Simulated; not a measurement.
**AlGaN₂: two normal modes frozen in**

A grid of calculations on AlGaN2 (P3m1, No. 156; 4 atoms in the cell), to see where the energy is lowest and how it rises around there.

Program: an electronic-structure code. Level of theory: DFT PBE, scalar-relativistic, plane waves, PAW. These are calculated values, not measurements.

2 further runs of the same task are left out: 2 set aside as unsound or not needed.

## (1) Starting point

The structure is trigonal, space group P3m1 (No. 156). Conventional cell: a = 3.145 Å, b = 3.145 Å, c = 5.097 Å, α = 90.00°, β = 90.00°, γ = 120.00°. Al (site symmetry 3m) has 4 N at 1.89 to 1.90 Å as nearest neighbours. Ga (site symmetry 3m) is surrounded by 4 N at 1.93 to 1.96 Å. N (site symmetry 3m) has 3 Al at 1.90 Å and 1 Ga at 1.96 Å as nearest neighbours. N (site symmetry 3m) is surrounded by 1 Al at 1.89 Å and 3 Ga at 1.93 Å.

Coordinates:

```xyz
4
Lattice="3.1453 0.0000 0.0000 -1.5726 2.7239 0.0000 0.0000 0.0000 5.0969" Properties=species:S:1:pos:R:3 pbc="T T T"
Al    0.0000    0.0000    5.0931
Ga    1.5726    0.9080    2.5340
N     1.5726    0.9080    0.5699
N     0.0000    0.0000    3.2017
```

Source of the structure: the Materials Project (structure only).

## (2) Quick check of gap, pressure and forces

input.yaml reads:

```yaml
crystal:
  lattice:
    - [3.1452826441, 0.0, 0.0]
    - [-1.572641322, 2.7238946718, 0.0]
    - [0.0, 0.0, 5.09689373]
  atoms:
    - { symbol: Al, position: [0.0, 0.0, 0.99926377] }
    - { symbol: Ga, position: [0.66666667, 0.33333333, 0.49717421] }
    - { symbol: "N", position: [0.66666667, 0.33333333, 0.11180364] }
    - { symbol: "N", position: [0.0, 0.0, 0.62815839] }
basis:
  ecutwfc: 520.0
kpoints:
  mp_grid: { grid: [6, 6, 4] }
hamiltonian:
  xc: pbe
  pseudopotentials: { kind: paw, paw: { folder: soft_1 } }
scf:
  occupations: { method: gaussian, width: 0.1 }
output:
  forces: true
  stress: true
  eigenvalues: true
```

The run is started by

```
> dft run input.yaml --threads 1 --pin off --max-ram 2048MiB --backend cpu --events-out ev --progress --plain --runs-dir out
```

What it wrote, shortened:

```text
Warning: RAYON_NUM_THREADS=1 ignored (pool sized by the plan → 1); use --threads N
[...]
Pseudopotentials: kind: paw
Pseudopotential: Al, paw, valence charge 3, recommended cutoff 420 eV (normal), <dir>
Pseudopotential: Ga, paw, valence charge 13, recommended cutoff 420 eV (normal), <dir>
Pseudopotential: N, paw, valence charge 5, recommended cutoff 420 eV (normal), <dir>
Functional definition: PBE
[...]
Crystal: 4 atoms, lattice volume = 43.667 Å³
Basis set: ecut = 520 eV, 1165 PW (Γ), exchange–correlation on 48×48×80 points (8 copies of the dense FFT grid, shifted against one another)
Bands: 17, of which v1, the nominal top of the filled ones, is band 13 counted from 1 (12 counted from 0)
Symmetry: 6 space group operations
[...]
Free energy (F): -5092.131855 eV
[...]
E sigma→0 (E₀):  -5092.131855 eV
Fermi energy:    9.982371 eV
[...]
--- Forces (eV/Å), atoms counted from 1 ---
  atom   1  Al     0.00000000     0.00000000     0.02573842
  atom   2  Ga     0.00000000     0.00000000    -0.00295678
  atom   3  N      0.00000000    -0.00000000    -0.02792261
  atom   4  N     -0.00000000     0.00000000     0.00502556
[...]
--- Stress (GPa, compression-positive) ---
        4.982957       0.000000       0.000000
        0.000000       4.982957      -0.000000
        0.000000      -0.000000       5.042689
  P = ⅓ Tr σ = 5.0029 GPa (50.029 kbar)
--- Band table (eV; the first three rows and the last of 24) ---
  k-point 0: bands = ["-7.1229", "-5.8494", "-4.6493", "-4.6493", "-4.3796", "-4.3796", "-3.6015", "1.9485", "7.4264", "7.4264", "8.4132", "8.5424", "8.5424", "11.4199", "14.0944", "18.2468", "19.1067"]
[...]
```

Wall time 10 s (1 thread of Intel Xeon Platinum 8259CL at 2.50GHz (Skylake/Cascade Lake), shared host); peak memory 0.38 GiB.

The probe gives pressure 5.0 GPa, largest force 0.03 eV/Å, gap on this mesh 2.88 eV. The gap decides the next run's mesh: 9×9×6 points and a smearing of 0.02 eV.

## (3) Relaxing cell and atoms

input.yaml: that of step 2 with these lines changed.

```diff
@@ -13,3 +13,3 @@
 kpoints:
-  mp_grid: { grid: [6, 6, 4] }
+  mp_grid: { grid: [9, 9, 6] }
 hamiltonian:
@@ -18,3 +18,3 @@
 scf:
-  occupations: { method: gaussian, width: 0.1 }
+  occupations: { method: gaussian, width: 0.02 }
 output:
@@ -23 +23,6 @@
   eigenvalues: true
+relax:
+  adjacent_minimum: "off"
+  f_tol: 0.005
+  max_steps: 80
+  cell: { stress_tol: 0.05 }
```

The run is started by

```
> dft run input.yaml --threads 1 --pin off --max-ram 2048MiB --backend cpu --events-out ev --progress --plain --runs-dir out
```

What it wrote:

```text
Warning: RAYON_NUM_THREADS=1 ignored (pool sized by the plan → 1); use --threads N
Engine: dft, x86_64-unknown-linux-gnu
[... 5 set-up lines as earlier in the session ...]
  parameter kappa = 0.804
  parameter beta = 0.06672455060314922
  exchange = pbe_x(kappa = kappa, mu = beta*pi^2/3)
  correlation = pbe_c(beta = beta)
Crystal: 4 atoms, lattice volume = 43.667 Å³
Basis set: ecut = 520 eV, 1165 PW (Γ), exchange–correlation on 48×48×80 points (8 copies of the dense FFT grid, shifted against one another)
Bands: 17, of which v1, the nominal top of the filled ones, is band 13 counted from 1 (12 counted from 0)
[... 1 set-up line as earlier in the session ...]
Space group: P3m1 (ITA 156), of the structure as read, at distance tolerance 3.5e-5 Å
k-points: 62 of 486 (time reversal used)
Non-local potential: Al, projectors of the file, l = 0: 2, l = 1: 2, l = 2: 1
Non-local potential: Ga, projectors of the file, l = 0: 2, l = 1: 2, l = 2: 3, l = 3: 1
Non-local potential: N, projectors of the file, l = 0: 2, l = 1: 2, l = 2: 1
PAW form: soft (Blöchl's): semilocal exchange-correlation on the pseudo side does not see the compensation charge
PAW one-centre angular grid: Al, 110 points (default); XC on 64 Gauss nodes
PAW one-centre angular grid: Ga, 590 points (default); XC on 64 Gauss nodes
PAW one-centre angular grid: N, 110 points (default); XC on 64 Gauss nodes
Initial density: superposition of atomic densities (chi_scale 0.1, normalization cell, long waves kept (reshape's long-wave potential 0.13 eV rms))
Initial wavefunctions: pseudopotential atomic-orbital guess
Functional: x = pbe(κ = 0.804, μ = 0.2195149727645171), c = pbe(β = 0.06672455060314922)
SCF iter   1: F=—  HF=-5094.197486 eV  |F-HF|=—  |Δ(HF+E_count)|=         —  Δρ=1.28e-1  dr2=7.01e0  ethr=3.10e-3  ⟨swp⟩=5.2  Hψ=5174  notcnv=0
preconditioner: auto → none  [insulator: Δε(μ)=3.874 eV  Ē_g=16.500 eV  σ=0.020 eV  W_gap=1.00  n_scr=10 (ndim 8)  ℏωp=28.7 eV  f_vac=0.000  D(μ)=0.00/eV (n_scr^D=0)  ε∞_Penn≈4.0]
SCF iter   2: F=—  HF=-5092.237669 eV  |F-HF|=—  |Δ(HF+E_count)|=    1.96e0  Δρ=3.82e-2  dr2=4.13e-1  ethr=3.10e-3  ⟨swp⟩=2.9  Hψ=2741  notcnv=0
SCF iter   3: F=—  HF=-5092.143352 eV  |F-HF|=—  |Δ(HF+E_count)|=   9.43e-2  Δρ=1.48e-2  dr2=4.89e-2  ethr=1.59e-3  ⟨swp⟩=2.9  Hψ=2023  notcnv=0
SCF iter   4: F=—  HF=-5092.137749 eV  |F-HF|=—  |Δ(HF+E_count)|=   5.60e-3  Δρ=3.19e-3  dr2=6.43e-3  ethr=1.88e-4  ⟨swp⟩=2.1  Hψ=2076  notcnv=0
SCF iter   5: F=—  HF=-5092.134486 eV  |F-HF|=—  |Δ(HF+E_count)|=   3.26e-3  Δρ=4.55e-4  dr2=4.20e-5  ethr=2.47e-5  ⟨swp⟩=2.1  Hψ=2087  notcnv=0
SCF iter   6: F=—  HF=-5092.134545 eV  |F-HF|=—  |Δ(HF+E_count)|=   5.97e-5  Δρ=1.14e-4  dr2=2.47e-6  ethr=1.62e-7  ⟨swp⟩=2.9  Hψ=1991  notcnv=0
SCF iter   7: F=-5092.134547 eV  HF=-5092.134547 eV  |F-HF|=5.59e-8  |Δ(HF+E_count)|=   1.98e-6  Δρ=1.61e-5  dr2=9.01e-8  ethr=3.85e-10  ⟨swp⟩=3.1  Hψ=4449  notcnv=0
SCF 1 converged in 7 iterations: F = -5092.134547 eV  dr2 = 9.01e-8
relax step   1: F+E_penalty+E_count = -5092.13454728 eV  Δ(F+E_penalty+E_count) = +0.000e0 eV  max|allowed force component| = 2.625e-2 eV/Å  Δτ_max = 0.0000 Å  P = +5.013 GPa  Ω = 43.667 Å³  (7 SCF iters, dr2 threshold 1.00e-7 eV, accepted)
Crystal: 4 atoms, lattice volume = 44.284 Å³
Initial density: handed on by an earlier stage of this run
Initial wavefunctions: those handed on with the density
iter 1 solved again at ethr=1.64e-5 eV; its pass at ethr=3.10e-3 eV (dr2=4.27e-3 eV) is discarded
SCF iter   1: F=—  HF=-5092.149554 eV  |F-HF|=—  |Δ(HF+E_count)|=         —  Δρ=2.98e-3  dr2=4.36e-3  ethr=1.64e-5  ⟨swp⟩=1.0  Hψ=5348  notcnv=0
preconditioner: auto → none  [insulator: Δε(μ)=2.756 eV  Ē_g=15.527 eV  σ=0.020 eV  W_gap=1.00  n_scr=10 (ndim 8)  ℏωp=28.5 eV  f_vac=0.000  D(μ)=0.00/eV (n_scr^D=0)  ε∞_Penn≈4.4]
SCF iter   2: F=—  HF=-5092.148371 eV  |F-HF|=—  |Δ(HF+E_count)|=   1.18e-3  Δρ=5.76e-4  dr2=1.78e-4  ethr=1.64e-5  ⟨swp⟩=2.0  Hψ=1672  notcnv=0
SCF iter   3: F=—  HF=-5092.148372 eV  |F-HF|=—  |Δ(HF+E_count)|=   1.51e-6  Δρ=2.29e-4  dr2=1.50e-5  ethr=6.84e-7  ⟨swp⟩=2.7  Hψ=1801  notcnv=0
SCF iter   4: F=—  HF=-5092.148372 eV  |F-HF|=—  |Δ(HF+E_count)|=   3.63e-7  Δρ=8.17e-5  dr2=2.29e-6  ethr=5.76e-8  ⟨swp⟩=2.5  Hψ=1828  notcnv=0
iter 5 did not close the SCF: its close was put off for the readings that it lacked (scf_convergence_deferred on its scf_iter line)
SCF iter   5: F=-5092.148372 eV  HF=-5092.148372 eV  |F-HF|=2.42e-8  |Δ(HF+E_count)|=   8.58e-7  Δρ=1.15e-5  dr2=3.46e-8  ethr=8.79e-9  ⟨swp⟩=2.0  Hψ=1846  notcnv=0
SCF iter   6: F=-5092.148372 eV  HF=-5092.148372 eV  |F-HF|=1.44e-10  |Δ(HF+E_count)|=   3.08e-8  Δρ=3.05e-6  dr2=4.40e-9  ethr=1.33e-10  ⟨swp⟩=1.7  Hψ=3162  notcnv=0
SCF 2 converged in 6 iterations: F = -5092.148372 eV  dr2 = 4.40e-9
relax step   2: F+E_penalty+E_count = -5092.14837165 eV  Δ(F+E_penalty+E_count) = -1.382e-2 eV  max|allowed force component| = 2.063e-2 eV/Å  Δτ_max = 0.0010 Å  P = +2.229 GPa  Ω = 44.284 Å³  energy of the carried Pulay correction = -5.909e-5 eV  (6 SCF iters, dr2 threshold 4.00e-7 eV, accepted)
Crystal: 4 atoms, lattice volume = 44.791 Å³
Basis set: ecut = 520 eV, 1177 PW (Γ), exchange–correlation on 48×48×80 points (8 copies of the dense FFT grid, shifted against one another)
iter 1 solved again at ethr=1.05e-5 eV; its pass at ethr=3.10e-3 eV (dr2=2.73e-3 eV) is discarded
SCF iter   1: F=—  HF=-5092.152701 eV  |F-HF|=—  |Δ(HF+E_count)|=         —  Δρ=2.36e-3  dr2=2.79e-3  ethr=1.05e-5  ⟨swp⟩=1.7  Hψ=5561  notcnv=0
preconditioner: auto → none  [insulator: Δε(μ)=2.678 eV  Ē_g=15.450 eV  σ=0.020 eV  W_gap=1.00  n_scr=10 (ndim 8)  ℏωp=28.3 eV  f_vac=0.000  D(μ)=0.00/eV (n_scr^D=0)  ε∞_Penn≈4.4]
SCF iter   2: F=—  HF=-5092.151948 eV  |F-HF|=—  |Δ(HF+E_count)|=   7.54e-4  Δρ=4.72e-4  dr2=1.18e-4  ethr=1.05e-5  ⟨swp⟩=2.0  Hψ=1660  notcnv=0
SCF iter   3: F=—  HF=-5092.151960 eV  |F-HF|=—  |Δ(HF+E_count)|=   1.23e-5  Δρ=1.83e-4  dr2=9.18e-6  ethr=4.54e-7  ⟨swp⟩=2.2  Hψ=1717  notcnv=0
SCF iter   4: F=—  HF=-5092.151960 eV  |F-HF|=—  |Δ(HF+E_count)|=   7.91e-8  Δρ=6.62e-5  dr2=1.29e-6  ethr=3.53e-8  ⟨swp⟩=3.0  Hψ=1932  notcnv=0
iter 5 did not close the SCF: its close was put off for the readings that it lacked (scf_convergence_deferred on its scf_iter line)
SCF iter   5: F=-5092.151960 eV  HF=-5092.151960 eV  |F-HF|=1.25e-8  |Δ(HF+E_count)|=   5.81e-7  Δρ=9.54e-6  dr2=2.92e-8  ethr=4.95e-9  ⟨swp⟩=2.0  Hψ=1851  notcnv=0
SCF iter   6: F=-5092.151960 eV  HF=-5092.151960 eV  |F-HF|=1.68e-9  |Δ(HF+E_count)|=   2.01e-8  Δρ=3.08e-6  dr2=5.73e-9  ethr=1.12e-10  ⟨swp⟩=1.9  Hψ=3176  notcnv=0
SCF 3 converged in 6 iterations: F = -5092.151960 eV  dr2 = 5.73e-9
relax step   3: F+E_penalty+E_count = -5092.15195973 eV  Δ(F+E_penalty+E_count) = -3.588e-3 eV  max|allowed force component| = 6.324e-3 eV/Å  Δτ_max = 0.0005 Å  P = +0.087 GPa  Ω = 44.791 Å³  energy of the carried Pulay correction = -1.070e-4 eV  (6 SCF iters, dr2 threshold 4.00e-7 eV, accepted)
Crystal: 4 atoms, lattice volume = 44.812 Å³
iter 1 solved again at ethr=1.82e-8 eV; its pass at ethr=3.10e-3 eV (dr2=4.74e-6 eV) is discarded
SCF iter   1: F=—  HF=-5092.151934 eV  |F-HF|=—  |Δ(HF+E_count)|=         —  Δρ=9.79e-5  dr2=4.91e-6  ethr=1.82e-8  ⟨swp⟩=1.9  Hψ=5603  notcnv=0
preconditioner: auto → none  [insulator: Δε(μ)=2.689 eV  Ē_g=15.456 eV  σ=0.020 eV  W_gap=1.00  n_scr=10 (ndim 8)  ℏωp=28.3 eV  f_vac=0.000  D(μ)=0.00/eV (n_scr^D=0)  ε∞_Penn≈4.3]
SCF iter   2: F=—  HF=-5092.151965 eV  |F-HF|=—  |Δ(HF+E_count)|=   3.13e-5  Δρ=2.13e-5  dr2=2.22e-7  ethr=1.82e-8  ⟨swp⟩=2.0  Hψ=1423  notcnv=0
iter 3 did not close the SCF: its close was put off for the readings that it lacked (scf_convergence_deferred on its scf_iter line)
SCF iter   3: F=-5092.151965 eV  HF=-5092.151965 eV  |F-HF|=4.15e-9  |Δ(HF+E_count)|=   3.09e-8  Δρ=7.66e-6  dr2=1.84e-8  ethr=8.54e-10  ⟨swp⟩=2.9  Hψ=1824  notcnv=0
iter 4 did not close the SCF: its close was put off for the readings that it lacked (scf_convergence_deferred on its scf_iter line)
SCF iter   4: F=-5092.151965 eV  HF=-5092.151965 eV  |F-HF|=1.58e-9  |Δ(HF+E_count)|=   1.12e-9  Δρ=2.36e-6  dr2=2.59e-9  ethr=7.07e-11  ⟨swp⟩=2.0  Hψ=1814  notcnv=0
iter 5 did not close the SCF: its close was put off for the readings that it lacked (scf_convergence_deferred on its scf_iter line)
SCF iter   5: F=-5092.151965 eV  HF=-5092.151965 eV  |F-HF|=2.91e-11  |Δ(HF+E_count)|=  1.75e-10  Δρ=3.74e-7  dr2=3.55e-11  ethr=9.98e-12  ⟨swp⟩=2.0  Hψ=1831  notcnv=0
SCF iter   6: F=-5092.151965 eV  HF=-5092.151965 eV  |F-HF|=3.64e-12  |Δ(HF+E_count)|=  4.00e-11  Δρ=1.35e-7  dr2=6.50e-12  ethr=1.00e-12  ⟨swp⟩=1.5  Hψ=2431  notcnv=0
SCF 4 converged in 6 iterations: F = -5092.151965 eV  dr2 = 6.50e-12
relax step   4: F+E_penalty+E_count = -5092.15196498 eV  Δ(F+E_penalty+E_count) = -5.250e-6 eV  max|allowed force component| = 2.484e-3 eV/Å  Δτ_max = 0.0001 Å  P = +0.001 GPa  Ω = 44.812 Å³  energy of the carried Pulay correction = -1.089e-4 eV  (6 SCF iters, dr2 threshold 3.71e-8 eV, accepted)
Initial wavefunctions: pseudopotential atomic-orbital guess (no wavefunctions were taken with the density)
iter 1 solved again at ethr=7.68e-8 eV; its pass at ethr=3.10e-3 eV (dr2=2.00e-5 eV) is discarded
SCF iter   1: F=—  HF=-5092.151858 eV  |F-HF|=—  |Δ(HF+E_count)|=         —  Δρ=1.91e-4  dr2=3.08e-7  ethr=7.68e-8  ⟨swp⟩=3.0  Hψ=8601  notcnv=0
preconditioner: auto → none  [insulator: Δε(μ)=2.690 eV  Ē_g=15.456 eV  σ=0.020 eV  W_gap=1.00  n_scr=10 (ndim 8)  ℏωp=28.3 eV  f_vac=0.000  D(μ)=0.00/eV (n_scr^D=0)  ε∞_Penn≈4.3]
SCF iter   2: F=—  HF=-5092.152023 eV  |F-HF|=—  |Δ(HF+E_count)|=   1.65e-4  Δρ=9.57e-5  dr2=8.31e-8  ethr=1.19e-9  ⟨swp⟩=2.0  Hψ=1814  notcnv=0
SCF iter   3: F=—  HF=-5092.152068 eV  |F-HF|=—  |Δ(HF+E_count)|=   4.43e-5  Δρ=6.40e-6  dr2=7.83e-9  ethr=3.20e-10  ⟨swp⟩=3.0  Hψ=2057  notcnv=0
SCF iter   4: F=—  HF=-5092.152068 eV  |F-HF|=—  |Δ(HF+E_count)|=   1.21e-7  Δρ=9.93e-7  dr2=1.11e-10  ethr=3.01e-11  ⟨swp⟩=2.0  Hψ=1836  notcnv=0
iter 5 did not close the SCF: its close was put off for the readings that it lacked (scf_convergence_deferred on its scf_iter line)
SCF iter   5: F=-5092.152068 eV  HF=-5092.152068 eV  |F-HF|=3.00e-10  |Δ(HF+E_count)|=   2.16e-9  Δρ=3.59e-7  dr2=1.39e-11  ethr=1.00e-12  ⟨swp⟩=2.0  Hψ=1833  notcnv=0
SCF iter   6: F=-5092.152068 eV  HF=-5092.152068 eV  |F-HF|=4.55e-12  |Δ(HF+E_count)|=  2.99e-10  Δρ=1.00e-7  dr2=2.59e-12  ethr=1.00e-12  ⟨swp⟩=3.0  Hψ=3660  notcnv=0
SCF 5 converged in 6 iterations: F = -5092.152068 eV  dr2 = 2.59e-12
relax step   5: F+E_penalty+E_count = -5092.15206774 eV  Δ(F+E_penalty+E_count) = -1.028e-4 eV  max|allowed force component| = 2.474e-3 eV/Å  Δτ_max = 0.0000 Å  P = +0.000 GPa  Ω = 44.812 Å³  stress off target by 1.14e-2 GPa  SCF on the basis re-selected at this cell (its energy is not comparable with the rows above)  (6 SCF iters)
basis re-selected at this cell: Δ(F+E_penalty+E_count) = -1.028e-4 eV, ΔP = -0.001 GPa vs the last step (what re-selecting the basis moved, of the pressure what is left beyond the Pulay correction that the steps carried, after the strain that the cell walked since its last selection, with what the two solves' SCF thresholds leave and, on support functions, any second-order correction that the steps lacked; it is no measure of the basis error at this ecutwfc). This SCF's stress stands 1.14e-2 GPa from its target on what of the cell is left free (relax.cell.stress_tol is 5.00e-2 GPa) and its largest allowed force component is 2.47e-3 eV/Å (relax.f_tol is 5.00e-3 eV/Å): within both
SCF converged after 6 iterations
Free energy (F): -5092.152068 eV
Harris-Foulkes:  -5092.152068 eV  (|F-HF|=4.55e-12)
Internal energy: -5092.152068 eV  (E = F + TS)
E sigma→0 (E₀):  -5092.152068 eV
Fermi energy:    9.546111 eV
--- Per-component energies (eV) ---
  E_band       = -5.397487
  E_kinetic    = 395.363086
  E_local      = -2028.718426  (includes V_loc(G=0)·N_el)
  E_nonlocal   = -9.942051
  E_hartree    = 1167.904373
  E_xc         = -220.729017
  E_vxc        = -237.102770  (∫ρ·V_xc dr)
  E_paw        = -2722.669903  (= ΣΔE_a)
  E_vpaw       = -460.805991  (= ΣTr[D̂ρ^β])
  E_aug_tail   = -0.000041  (compensation charges beyond the density's cutoff)
  E_ewald      = -1673.360090
  E_smearing   = -0.000000  (= −TS)
  E_closure    = 0.000000  (closes the sum)
  Σ components = -5092.152068   (vs F -5092.152068, Δ=0.00e0)
--- Forces (eV/Å), atoms counted from 1 ---
  atom   1  Al     0.00000000     0.00000000     0.00247430
  atom   2  Ga     0.00000000    -0.00000000     0.00219004
  atom   3  N     -0.00000000     0.00000000    -0.00227447
  atom   4  N     -0.00000000    -0.00000000    -0.00238778
  max |Σ_I F_I| component: 2.08e-6 eV/Å
--- Stress (GPa, compression-positive) ---
       -0.005185       0.000000      -0.000000
        0.000000      -0.005185       0.000000
       -0.000000       0.000000       0.011376
  P = ⅓ Tr σ = 0.0003 GPa (0.003 kbar)
--- Band table (eV; the first three rows and the last of 62) ---
  k-point 0: bands = ["-7.2686", "-6.0852", "-4.9818", "-4.9818", "-4.7328", "-4.7328", "-3.9383", "1.7552", "7.1253", "7.1253", "8.0800", "8.2010", "8.2010", "10.8911", "13.5709", "17.7338", "18.6012"]
  k-point 1: bands = ["-7.1863", "-6.1174", "-4.9819", "-4.9819", "-4.7331", "-4.7331", "-4.1236", "2.1547", "7.1654", "7.1654", "7.4178", "8.1574", "8.1574", "11.4528", "13.6315", "17.5586", "18.5800"]
  k-point 2: bands = ["-6.9743", "-6.2243", "-4.9820", "-4.9820", "-4.7337", "-4.7337", "-4.4675", "3.1448", "6.1437", "7.2586", "7.2586", "8.0570", "8.0570", "12.4004", "13.7164", "17.1935", "18.1652"]
  k-point 61: bands = ["-6.2615", "-5.4256", "-4.8921", "-4.8020", "-4.7545", "-4.0907", "-3.0804", "2.2376", "3.3123", "4.1607", "4.3607", "6.9273", "7.1386", "14.5952", "15.1079", "15.3317", "15.7780"]
--- Relaxed structure (4 steps of the walk, 4 accepted, 1 SCFs on fresh bases) ---
  F+E_penalty+E_count = -5092.15206774 eV   max|allowed force component| = 2.474e-3 eV/Å   (the final SCF, on the basis selected at the relaxed cell)
  cell:  # Å, volume = 44.8116 Å³
    - [3.171995983883954, -2.9112744097852705e-11, 3.6697828009297954e-33]
    - [-1.5859979919167648, 2.747029102760276, -5.80754781536067e-33]
    - [5.946840098343129e-33, -7.433550122928911e-33, 5.142741833714215]
  atoms:
    - { symbol: Al, position: [-9.251858607474686e-18, -1.8503717008154222e-17, 0.999263481246554] }
    - { symbol: Ga, position: [0.6666666666666665, 0.33333333333333326, 0.49724856691728603] }
    - { symbol: N, position: [0.6666666666666665, 0.33333333333333326, 0.11165913920379586] }
    - { symbol: N, position: [-9.251858607474687e-18, -1.8503717008154222e-17, 0.628228822632364] }
```

It took 32 s on 1 thread of Intel Xeon Platinum 8259CL at 2.50GHz (Skylake/Cascade Lake), shared host; peak memory 0.45 GiB.

Relaxation path:

| step | E - E(step 1) (eV/cell) | largest force component (eV/Å) | pressure (GPa) | volume (Å³) |
| --- | --- | --- | --- | --- |
| 1 | 0.0000 | 0.0262 | 5.01 | 43.67 |
| 2 | -0.0138 | 0.0206 | 2.23 | 44.28 |
| 3 | -0.0174 | 0.0063 | 0.09 | 44.79 |
| 4 | -0.0174 | 0.0025 | 0.00 | 44.81 |
| 5 | -0.0175 | 0.0025 | 0.00 | 44.81 |

Step 1 is the start. Step 5 repeats the geometry before it on a plane-wave basis chosen anew for that cell, so its energy need not be comparable with the rows above.

|  | before | after | change |
| --- | --- | --- | --- |
| a (Å) | 3.145 | 3.172 | +0.8 % |
| b (Å) | 3.145 | 3.172 | +0.8 % |
| c (Å) | 5.097 | 5.143 | +0.9 % |
| volume (Å³/atom) | 10.92 | 11.20 | +2.6 % |
| shortest distance (Å) | 1.891 | 1.908 | +0.9 % |
| space group (0.01 Å) | P3m1 | P3m1 | same |

The run keeps the 6 symmetry operations of the start, so it could not have lowered the symmetry.

(Part 1 of 3 ends here.)
